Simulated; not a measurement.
# K2LiAlF6 (Fm-3m): relaxation of cell and ions in Python

The task is a relaxation of cell and ions, for K2LiAlF6 (Fm-3m).

All numbers are computed with an electronic-structure code, driven from Python. Level of theory: DFT PBEsol, plane waves, PAW.

### Step 1. The structure

It takes space group Fm-3m (No. 225, cubic). The conventional cell has a = 7.842 Å, b = 7.842 Å, c = 7.842 Å, α = 90.00°, β = 90.00°, γ = 90.00°. K (site symmetry -43m) has 12 F at 2.78 Å as nearest neighbours. Around Li (site symmetry m-3m) lie 6 F at 2.11 Å. Al (site symmetry m-3m) has 6 F at 1.81 Å as nearest neighbours. F (site symmetry 4mm) is surrounded by 1 Al at 1.81 Å and 1 Li at 2.11 Å.

No structure file is read: the coordinates are typed or built in the script.

### Step 2. The script

The input, k2lialf6.py:

```python
'''Variable-cell relaxation of K2LiAlF6.'''

import warnings

import dft as az
from ase import Atoms
from ase.neighborlist import neighbor_list
import numpy as np

def edges_and_angles(cell):
    cell = np.asarray(cell)
    a, b, c = np.linalg.norm(cell, axis=1)
    cosines = cell[1] @ cell[2] / (b * c), cell[0] @ cell[2] / (a * c), cell[0] @ cell[1] / (a * b)
    return (a, b, c, *np.degrees(np.arccos(cosines)))

warnings.simplefilter('ignore', az.DeckWarning)

crystal = (
    az.Lattice.of([0.0, 3.921, 3.921], [3.921, 0.0, 3.921], [3.921, 3.921, 0.0])
    .atom('K', [0.25, 0.25, 0.25])
    .atom('K', [0.75, 0.75, 0.75])
    .atom('Li', [0.5, 0.5, 0.5])
    .atom('Al', [0.0, 0.0, 0.0])
    .atom('F', [0.7689, 0.2311, 0.2311])
    .atom('F', [0.2311, 0.7689, 0.2311])
    .atom('F', [0.2311, 0.7689, 0.7689])
    .atom('F', [0.7689, 0.2311, 0.7689])
    .atom('F', [0.2311, 0.2311, 0.7689])
    .atom('F', [0.7689, 0.7689, 0.2311])
)

# only the volume may change
job = (
    crystal.calculation()
    .functional('pbesol')
    .kpoints(4, 4, 4)
    .occupations('fixed')
    .relax(force_tolerance=0.005, fix_cell=['shape'])
)
steps = []


def collect(event):
    if event['event'] == 'relax_step':
        steps.append(event['data'])


result = job.session().plan().execute(on_event=collect)
report = result.report
print('step   energy (eV)     max comp. (eV/A)   P (GPa)  SCF')
for s in steps:
    print(f'{s["step"]:4d} {s["lagrangian_ev"]:15.5f} {s["allowed_force_max_ev_ang"]:12.4f} {s["pressure_gpa"]:10.3f} {s["n_scf"]:5d}')

first, last = steps[0], steps[-1]
symbols = [site.symbol for site in result.lattice.sites]
print(f'energy gained {first["lagrangian_ev"] - last["lagrangian_ev"]:.4f} eV in {len(steps) - 1} steps')
for label, vectors in (('before', first['cell_ang']), ('after', result.lattice.cell_ang)):
    print(label, 'a b c (A) {:.4f} {:.4f} {:.4f}  angles {:.2f} {:.2f} {:.2f}'.format(*edges_and_angles(vectors)), f' V = {abs(np.linalg.det(vectors)):.3f} A^3')
print('final stress xx yy zz (GPa, compression positive):', np.round(np.diag(report['stress_gpa']), 3) + 0.0)

final = Atoms(symbols, positions=last['positions_ang'], cell=result.lattice.cell_ang, pbc=True)
i, j, d = neighbor_list('ijd', final, 4.5)
print('neighbours within 1.1 times the shortest distance of each atom (A)')
for atom in range(len(final)):
    near = [m for m in np.argsort(d) if i[m] == atom]
    shell = [m for m in near if d[m] < 1.1 * d[near[0]]]
    print(f'{symbols[atom]}{atom} ({len(shell)}):', ', '.join(f'{symbols[j[m]]} {d[m]:.3f}' for m in shell))

print('relaxed fractional positions')
for site in result.lattice.sites:
    print(f'  {site.symbol:2s}', ' '.join(f'{v % 1:8.5f}' for v in np.round(site.position_frac, 5)))

change = np.array(last['positions_ang']) @ np.linalg.inv(last['cell_ang']) - np.array(first['positions_ang']) @ np.linalg.inv(first['cell_ang'])
moved = np.linalg.norm(change @ np.array(last['cell_ang']), axis=1)
print('displacement within the cell, strain taken out (A):', ' '.join(f'{s}:{d:.3f}' for s, d in zip(symbols, moved)))

energy = report['free_energy_ev']
print('K2LiAlF6: {:.6f} eV = {:.6f} Ry = {:.6f} Ha'.format(energy, energy / 13.605693, energy / 27.211386))
print('Fermi level {:.4f} eV, {} k-points, {} symmetry operations'.format(report['fermi_energy_ev'], report['n_kpoints'], report['n_symmetry_ops']))
```

### Step 3. What the engine is handed

The package turns the script's settings into the engine's input:

```yaml
crystal:
  lattice:
    - [0.0, 3.921, 3.921]
    - [3.921, 0.0, 3.921]
    - [3.921, 3.921, 0.0]
  atoms:
    - { symbol: K, position: [0.25, 0.25, 0.25] }
    - { symbol: K, position: [0.75, 0.75, 0.75] }
    - { symbol: Li, position: [0.5, 0.5, 0.5] }
    - { symbol: Al, position: [0.0, 0.0, 0.0] }
    - { symbol: F, position: [0.7689, 0.2311, 0.2311] }
    - { symbol: F, position: [0.2311, 0.7689, 0.2311] }
    - { symbol: F, position: [0.2311, 0.7689, 0.7689] }
    - { symbol: F, position: [0.7689, 0.2311, 0.7689] }
    - { symbol: F, position: [0.2311, 0.2311, 0.7689] }
    - { symbol: F, position: [0.7689, 0.7689, 0.2311] }
kpoints:
  mp_grid:
    grid: [4, 4, 4]
hamiltonian:
  xc: pbesol
scf:
  occupations:
    method: fixed
relax:
  f_tol: 0.005
  cell:
    fix: [shape]
```

### Step 4. The run

On the command line:

```bash
$ python k2lialf6.py
```

Standard output:

```text
step   energy (eV)     max comp. (eV/A)   P (GPa)  SCF
   1     -8577.74806       0.2884      0.823     6
   2     -8577.75751       0.1703      0.579     4
   3     -8577.76174       0.0034      0.002     4
   4     -8577.75913       0.0035     -0.019     5
energy gained 0.0111 eV in 3 steps
before a b c (A) 5.5451 5.5451 5.5451  angles 60.00 60.00 60.00  V = 120.565 A^3
after a b c (A) 5.5411 5.5411 5.5411  angles 60.00 60.00 60.00  V = 120.303 A^3
final stress xx yy zz (GPa, compression positive): [-0.019 -0.019 -0.019]
neighbours within 1.1 times the shortest distance of each atom (A)
K0 (12): F 2.774, F 2.774, F 2.774, F 2.774, F 2.774, F 2.774, F 2.774, F 2.774, F 2.774, F 2.774, F 2.774, F 2.774
K1 (12): F 2.774, F 2.774, F 2.774, F 2.774, F 2.774, F 2.774, F 2.774, F 2.774, F 2.774, F 2.774, F 2.774, F 2.774
Li2 (6): F 2.092, F 2.092, F 2.092, F 2.092, F 2.092, F 2.092
Al3 (6): F 1.826, F 1.826, F 1.826, F 1.826, F 1.826, F 1.826
F4 (1): Al 1.826
F5 (1): Al 1.826
F6 (1): Al 1.826
F7 (1): Al 1.826
F8 (1): Al 1.826
F9 (1): Al 1.826
relaxed fractional positions
  K   0.25000  0.25000  0.25000
  K   0.75000  0.75000  0.75000
  Li  0.50000  0.50000  0.50000
  Al  0.00000  0.00000  0.00000
  F   0.76695  0.23305  0.23305
  F   0.23305  0.76695  0.23305
  F   0.23305  0.76695  0.76695
  F   0.76695  0.23305  0.76695
  F   0.23305  0.23305  0.76695
  F   0.76695  0.76695  0.23305
displacement within the cell, strain taken out (A): K:0.000 K:0.000 Li:0.000 Al:0.000 F:0.015 F:0.015 F:0.015 F:0.015 F:0.015 F:0.015
K2LiAlF6: -8577.759127 eV = -630.453673 Ry = -315.226837 Ha
Fermi level 2.2432 eV, 8 k-points, 48 symmetry operations
```


Lines on the test bed's own set-up are left out of the output.

### Step 5. The run's own record

From the engine's report, whether the script printed it or not:

| item | value |
| --- | --- |
| SCF cycles in all | 19 |
| k-points solved | 8 |
| plane waves | 2397 |
| bands | 43 |
| valence electrons | 66 |
| free energy (eV) | -8577.75913 |
| Fermi level (eV) | 2.243 |
| lowest empty less highest filled level on the mesh, by band count (eV) | 7.690 |
| pressure (GPa; positive when compressed) | -0.02 |

### Step 6. The relaxation, step by step

Step by step:

```csv
step,E - E(step 1) (eV/cell),largest force component (eV/Å),pressure (GPa),volume (Å³)
1,0.0000,0.2884,0.82,120.56
2,-0.0095,0.1703,0.58,120.26
3,-0.0137,0.0034,0.00,120.30
4,-0.0111,0.0035,-0.02,120.30
```

Step 1 is the start. Step 4 repeats the geometry before it on a plane-wave basis chosen anew for that cell, so its energy need not be comparable with the rows above.

Lengths and angles in the start's conventional setting:

|  | before | after | change |
| --- | --- | --- | --- |
| a (Å) | 7.842 | 7.836 | -0.1 % |
| b (Å) | 7.842 | 7.836 | -0.1 % |
| c (Å) | 7.842 | 7.836 | -0.1 % |
| volume (Å³/atom) | 12.06 | 12.03 | -0.2 % |
| shortest distance (Å) | 1.812 | 1.826 | +0.8 % |
| space group (0.01 Å) | Fm-3m | Fm-3m | same |

The run keeps the 48 symmetry operations of the start, so it could not have lowered the symmetry.

### Step 7. What came out

```
                                         quantity                                                                      value
                                      free energy                                          -8577.7591 eV (-857.7759 eV/atom)
                          moves of the relaxation                                                                          2
energy gained (ahead of the last change of basis)                                                               1.4 meV/atom
                     last largest force component                                                                0.0035 eV/Å
                        relaxed conventional cell  a = 7.836 Å, b = 7.836 Å, c = 7.836 Å, α = 90.00°, β = 90.00°, γ = 90.00°
                           space group at the end                                                                      Fm-3m
```

In words: The volume shrank by 0.2 % over 2 moves, and the space group stayed Fm-3m. Caveats:
- The Fermi level of a run with fixed occupations marks the highest occupied state on its mesh, not mid-gap.
- The zero of the levels is a convention of the potentials, so an absolute Fermi energy is no work function.
- Energies along a relaxation are free energies. Rows at an unchanged volume are solved on a plane-wave basis chosen afresh for that cell, so the energy jumps there and such rows are no steps of the walk.
- Edges and angles that the script prints are those of the cell as typed, here a primitive one.

Run times: of two timed runs behind this (inputs of 10 atoms), the shorter needed 8.2 s of wall time and the longer 9.7 s, on one thread of Intel Xeon Platinum 8375C (Ice Lake). The hosts were shared with other jobs. The program was a development build.
